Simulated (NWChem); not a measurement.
**B3LYP/def2-SVP (core potential) run of CsF (SMILES [F][Cs])**

Aim: a structure relaxation of CsF. 

Program for the calculation: NWChem 7.3.0.

6 further runs of the same task are left out: 6 set aside as unsound or not needed.

**The experiment to reproduce.**

From Huber and Herzberg, Constants of Diatomic Molecules, for the gas: bond length 2.34535 Å.

The runs below are set against these values where they give the same quantity.

### Step 1. The structure to begin with

CsF has 2 atoms, charge 0, and is taken as a singlet. SMILES: `[F][Cs]`. Geometry: the measured bond length. The run starts from this shape.

Bond lengths: F1–Cs2 2.345 Å.

### Step 2. A structure relaxation at B3LYP/def2-SVP (core potential)

Contents of csf.xyz:

```xyz
2

F      0.000000     0.000000     0.000000
Cs     0.000000     0.000000     2.345351
```

Contents of csf.nw:

```
start csf
memory total 2200 mb
geometry
 load csf.xyz
end
basis spherical bse
 * library def2-SVP
end
ecp bse
 Cs library def2-SVP
end
dft
 xc b3lyp
 grid fine
 convergence energy 1e-05
 iterations 100
 mulliken
 noprint "final vectors analysis"
end
driver
 tight
 maxiter 40
end
task dft optimize
```

Command:

```
$ nwchem csf.nw > csf.out
```

What it wrote:

```text
Northwest Computational Chemistry Package (NWChem) 7.3.0
             --------------------------------------------------------

           Job information
           ---------------

    nwchem branch   = 7.3.0
    use scalapack   = T
    input           = csf.nw
    prefix          = csf.
    data base       = ./csf.db
    status          = startup
    nproc           =        1

           Memory information
           ------------------

    heap     =     72089596 doubles =      550.0 Mbytes
    stack    =     72089601 doubles =      550.0 Mbytes
    global   =    144179200 doubles =     1100.0 Mbytes (distinct from heap & stack)
    total    =    288358397 doubles =     2200.0 Mbytes
    verify   = yes
    hardfail = no

           Directory information
           ---------------------

  0 permanent = .
  0 scratch   = .

                                NWChem Input Module
                                -------------------

 Scaling coordinates for geometry "geometry" by  1.889725989
 (inverse scale =  0.529177249)

 ORDER OF PRIMARY AXIS IS BEING SET TO 4
 C4V symmetry detected

          ------
          auto-z
          ------
  no constraints, skipping    0.0000000000000000
  no constraints, skipping    0.0000000000000000

                             Geometry "geometry" -> ""
                             -------------------------

 Output coordinates in angstroms (scale by  1.889725989 to convert to a.u.)

  No.       Tag          Charge          X              Y              Z
 ---- ---------------- ---------- -------------- -------------- --------------
    1 F                    9.0000     0.00000000     0.00000000    -2.01553602
    2 Cs                  55.0000     0.00000000     0.00000000     0.32981498

      Atomic Mass
      -----------

      F                 18.998400
      Cs               132.905100

 Effective nuclear repulsion energy (a.u.)     111.6859430656

            Nuclear Dipole moment (a.u.)
            ----------------------------
        X                 Y               Z
 ---------------- ---------------- ----------------
     0.0000000000     0.0000000000     0.0000000000

      Symmetry information
      --------------------

 Group name             C4v
 Group number             18
 Group order               8
 No. of unique centers     2

      Symmetry unique atoms

     1    2

                                Z-matrix (autoz)
                                --------

 Units are Angstrom for bonds and degrees for angles

      Type          Name      I     J     K     L     M      Value
      ----------- --------  ----- ----- ----- ----- ----- ----------
    1 Stretch                  1     2                       2.34535

            XYZ format geometry
            -------------------
     2
 geometry
 F                     0.00000000     0.00000000    -2.01553602
 Cs                    0.00000000     0.00000000     0.32981498

 ==============================================================================
                                internuclear distances
 ------------------------------------------------------------------------------
       center one      |      center two      | atomic units |  angstroms
 ------------------------------------------------------------------------------
    2 Cs               |   1 F                |     4.43207  |     2.34535
 ------------------------------------------------------------------------------
                         number of included internuclear distances:          1
 ==============================================================================

 Summary of "ao basis" -> "" (spherical)
 ------------------------------------------------------------------------------
       Tag                 Description            Shells   Functions and Types
 ---------------- ------------------------------  ------  ---------------------
 *                          def2-SVP                  on all atoms

                 ECP       "ecp basis" -> "" (cartesian)
                -----
  [basis functions not shown]

                           NWChem Geometry Optimization
                           ----------------------------

  no constraints, skipping    0.0000000000000000
 maximum gradient threshold         (gmax) =   0.000015
 rms gradient threshold             (grms) =   0.000010
 maximum cartesian step threshold   (xmax) =   0.000060
 rms cartesian step threshold       (xrms) =   0.000040
 fixed trust radius                (trust) =   0.300000
 maximum step size to saddle      (sadstp) =   0.100000
 energy precision                  (eprec) =   5.0D-06
 maximum number of steps          (nptopt) =   40
 initial hessian option           (inhess) =    0
 line search option               (linopt) =    1
 hessian update option            (modupd) =    1
 saddle point option              (modsad) =    0
 initial eigen-mode to follow     (moddir) =    0
 initial variable to follow       (vardir) =    0
 follow first negative mode     (firstneg) =    T
 apply conjugacy                    (opcg) =    F
 source of zmatrix                         =   autoz

          -------------------
          Energy Minimization
          -------------------

 Names of Z-matrix variables
    1

 Variables with the same non-blank name are constrained to be equal

 Using diagonal initial Hessian
 Scaling for Hessian diagonals: bonds = 1.00  angles = 0.25  torsions = 0.10

          --------
          Step   0
          --------

                         Geometry "geometry" -> "geometry"
                         ---------------------------------

 Output coordinates in angstroms (scale by  1.889725989 to convert to a.u.)

[... 13 lines left out ...]
            Nuclear Dipole moment (a.u.)
[... 65 lines left out ...]
          Convergence on gradient requested:  5.00D-04
[... 25 lines left out ...]
          Convergence aids based upon iterative change in
[... 28 lines left out ...]
 1-e energy   =    -208.081957
[... 72 lines left out ...]
         Total DFT energy =     -119.961908571487
[... 2 lines left out ...]
    Exchange-Corr. energy =      -13.775250223118
[... 71 lines left out ...]
          Convergence on density requested:  1.00D-05
[... 24 lines left out ...]
          Convergence Information
[... 45 lines left out ...]
@ ---- ---------------- -------- -------- -------- -------- -------- --------
[... 51 lines left out ...]
          Convergence on density requested:  1.00D-05
[... 24 lines left out ...]
          Convergence Information
[... 57 lines left out ...]
   convergence    iter        energy       DeltaE   RMS-Dens  Diis-err    time
[... 8 lines left out ...]
           Coulomb energy =       86.838723520873
[... 58 lines left out ...]
     step= 1.00 grad=-1.1D-04 hess= 5.5D-06 energy=   -119.962018 mode=restrict
[... 80 lines left out ...]
          Convergence on energy requested:  1.00D-05
[... 23 lines left out ...]
          Spatial weights used:  Erf1
[... 4 lines left out ...]
          total energy or number of iterations.
[... 63 lines left out ...]
      One electron energy =     -211.024620743565
[... 2 lines left out ...]
 Nuclear repulsion energy =       18.110493505451
[... 71 lines left out ...]
          Convergence on gradient requested:  5.00D-04
[... 25 lines left out ...]
          Convergence aids based upon iterative change in
[... 94 lines left out ...]
          Convergence on energy requested:  1.00D-05
[... 23 lines left out ...]
          Spatial weights used:  Erf1
[... 4 lines left out ...]
          total energy or number of iterations.
[... 63 lines left out ...]
      One electron energy =     -210.507060983363
[... 2 lines left out ...]
 Nuclear repulsion energy =       17.840519738333
[... 84 lines left out ...]
            Nuclear Dipole moment (a.u.)
[... 54 lines left out ...]
          Convergence on energy requested:  1.00D-05
[... 23 lines left out ...]
          Spatial weights used:  Erf1
[... 4 lines left out ...]
          total energy or number of iterations.
[... 94 lines left out ...]
          Convergence on density requested:  1.00D-05
[... 24 lines left out ...]
          Convergence Information
[... 57 lines left out ...]
   convergence    iter        energy       DeltaE   RMS-Dens  Diis-err    time
[... 8 lines left out ...]
           Coulomb energy =       86.443255166725
[... 58 lines left out ...]
     step= 1.00 grad=-5.7D-06 hess= 2.6D-06 energy=   -119.962545 mode=accept
[... 64 lines left out ...]
  The DFT is already converged
[... 18 lines left out ...]
          Convergence on density requested:  1.00D-05
[... 24 lines left out ...]
          Convergence Information
[... 46 lines left out ...]
@    3    -119.96254451 -3.1D-06  0.00006  0.00006  0.00225  0.00390      6.8
[... 51 lines left out ...]
          Convergence on gradient requested:  5.00D-04
[... 25 lines left out ...]
          Convergence aids based upon iterative change in
[... 60 lines left out ...]
         Total DFT energy =     -119.962544533373
[... 2 lines left out ...]
    Exchange-Corr. energy =      -13.768235080278
[... 58 lines left out ...]
 new step= 1.00                   predicted energy=   -119.962545
[... 65 lines left out ...]
         Total DFT energy =   -119.962544533373
[... 17 lines left out ...]
          Convergence on gradient requested:  5.00D-04
[... 25 lines left out ...]
          Convergence aids based upon iterative change in
[... 95 lines left out ...]
          Convergence on energy requested:  1.00D-05
[... 23 lines left out ...]
          Spatial weights used:  Erf1
[... 4 lines left out ...]
          total energy or number of iterations.
[... 60 lines left out ...]
      One electron energy =     -210.442181404213
[... 2 lines left out ...]
 Nuclear repulsion energy =       17.807298792393
[... 84 lines left out ...]
            Nuclear Dipole moment (a.u.)
[... 36 lines left out ...]
  The DFT is already converged

         Total DFT energy =   -119.962544528825

            General Information
            -------------------
          SCF calculation type: DFT
          Wavefunction type:  closed shell.
          No. of atoms     :     2
          No. of electrons :    18
           Alpha electrons :     9
            Beta electrons :     9
          Charge           :     0
          Spin multiplicity:     1
          Use of symmetry is: on ; symmetry adaption is: on
          Maximum number of iterations: 100
          AO basis - number of functions:    38
                     number of shells:    16
          Convergence on energy requested:  1.00D-05
          Convergence on density requested:  1.00D-05
          Convergence on gradient requested:  5.00D-04

              XC Information
              --------------
                         B3LYP Method XC Potential
                     Hartree-Fock (Exact) Exchange  0.200
                        Slater Exchange Functional  0.800 local
                    Becke 1988 Exchange Functional  0.720 non-local
              Lee-Yang-Parr Correlation Functional  0.810
                  VWN I RPA Correlation Functional  0.190 local

             Grid Information
             ----------------
          Grid used for XC integration:  fine
          Radial quadrature: Mura-Knowles
          Angular quadrature: Lebedev.
          Tag              B.-S. Rad. Rad. Pts. Rad. Cut. Ang. Pts.
          ---              ---------- --------- --------- ---------
          F                   0.50       70           9.0       590
          Cs                  2.60      141          15.0       974
          Grid pruning is: on
          Number of quadrature shells:   211
          Spatial weights used:  Erf1

          Convergence Information
          -----------------------
          Convergence aids based upon iterative change in
          total energy or number of iterations.
          Levelshifting, if invoked, occurs when the
          HOMO/LUMO gap drops below (HL_TOL):  1.00D-02
          DIIS, if invoked, will attempt to extrapolate
          using up to (NFOCK): 10 stored Fock matrices.

                    Damping( 0%)  Levelshifting(0.5)       DIIS
                  --------------- ------------------- ---------------
          dE  on:    start            ASAP                start
          dE off:    2 iters        100 iters           100 iters

      Screening Tolerance Information
      -------------------------------
          Density screening/tol_rho:  1.00D-10
          AO Gaussian exp screening on grid/accAOfunc:  12
          CD Gaussian exp screening on grid/accCDfunc:  20
          XC Gaussian exp screening on grid/accXCfunc:  20
          Schwarz screening/accCoul:  1.00D-08

                            NWChem DFT Gradient Module
                            --------------------------

  charge          =   0.00
  wavefunction    = closed shell

  Using symmetry

                         DFT ENERGY GRADIENTS

    atom               coordinates                        gradient
                 x          y          z           x          y          z
   1 F       0.000000   0.000000  -3.867124    0.000000   0.000000  -0.000001
   2 Cs      0.000000   0.000000   0.681573    0.000000   0.000000   0.000001

                 ----------------------------------------
                 |  Time  |  1-e(secs)   |  2-e(secs)   |
                 ----------------------------------------
                 |  CPU   |       0.01   |       0.29   |
                 ----------------------------------------
                 |  WALL  |       0.01   |       0.29   |
                 ----------------------------------------
  no constraints, skipping    0.0000000000000000

  ---- ---------------- -------- -------- -------- -------- -------- --------
@    5    -119.96254453  4.5D-09  0.00000  0.00000  0.00000  0.00001      8.1
                                     ok       ok       ok       ok

                                Z-matrix (autoz)
                                --------

 Units are Angstrom for bonds and degrees for angles

      Type          Name      I     J     K     L     M      Value     Gradient
      ----------- --------  ----- ----- ----- ----- ----- ---------- ----------
    1 Stretch                  1     2                       2.40707    0.00000

      ----------------------
      Optimization converged
      ----------------------

  ---- ---------------- -------- -------- -------- -------- -------- --------
@    5    -119.96254453  4.5D-09  0.00000  0.00000  0.00000  0.00001      8.1
                                     ok       ok       ok       ok

                                Z-matrix (autoz)
                                --------

 Units are Angstrom for bonds and degrees for angles

      Type          Name      I     J     K     L     M      Value     Gradient
      ----------- --------  ----- ----- ----- ----- ----- ---------- ----------
    1 Stretch                  1     2                       2.40707    0.00000

                         Geometry "geometry" -> "geometry"
                         ---------------------------------

 Output coordinates in angstroms (scale by  1.889725989 to convert to a.u.)

  No.       Tag          Charge          X              Y              Z
 ---- ---------------- ---------- -------------- -------------- --------------
    1 F                    9.0000     0.00000000     0.00000000    -2.04639390
    2 Cs                  55.0000     0.00000000     0.00000000     0.36067287

      Atomic Mass
      -----------

      F                 18.998400
      Cs               132.905100

 Effective nuclear repulsion energy (a.u.)     108.8223815091

            Nuclear Dipole moment (a.u.)
            ----------------------------
        X                 Y               Z
 ---------------- ---------------- ----------------
     0.0000000000     0.0000000000     2.6823955298

      Symmetry information
      --------------------

 Group name             C4v
 Group number             18
 Group order               8
 No. of unique centers     2

      Symmetry unique atoms

     1    2

                Final and change from initial internal coordinates
                --------------------------------------------------

                                Z-matrix (autoz)
                                --------

 Units are Angstrom for bonds and degrees for angles

      Type          Name      I     J     K     L     M      Value       Change
      ----------- --------  ----- ----- ----- ----- ----- ---------- ----------
    1 Stretch                  1     2                       2.40707    0.06172

 ==============================================================================
                                internuclear distances
 ------------------------------------------------------------------------------
       center one      |      center two      | atomic units |  angstroms
 ------------------------------------------------------------------------------
    2 Cs               |   1 F                |     4.54870  |     2.40707
 ------------------------------------------------------------------------------
                         number of included internuclear distances:          1
 ==============================================================================

 Task  times  cpu:        8.1s     wall:        8.1s
 Total times  cpu:        8.1s     wall:        8.1s
```

Wall time 8.7 s (1 thread of Intel Xeon Platinum 8259CL at 2.50GHz (Skylake/Cascade Lake), shared host); peak memory 0.11 GiB.

Steps, from the record of the run:

```tsv
step	energy from the first frame kept (eV)
0	0.0000
1	-0.0101
2	-0.0172
3	-0.0173
4	-0.0173
5	-0.0173
```

After the run. Bond lengths: F1–Cs2 2.407 Å.

### Step 3. What came out

At B3LYP/def2-SVP (core potential):

| quantity | value |
| --- | --- |
| total energy at the end | -119.96254 Eh |
| dipole moment | 7.66 D |
| bond length | 2.407 Å |

At the final geometry: Bond lengths: F1–Cs2 2.407 Å. The optimisation took 6 steps and changed the energy by -0.017 eV. Experiment gives 2.345 Å for the bond length (Huber and Herzberg, Constants of Diatomic Molecules), so the computed value is 0.062 Å (2.6 %) too high.
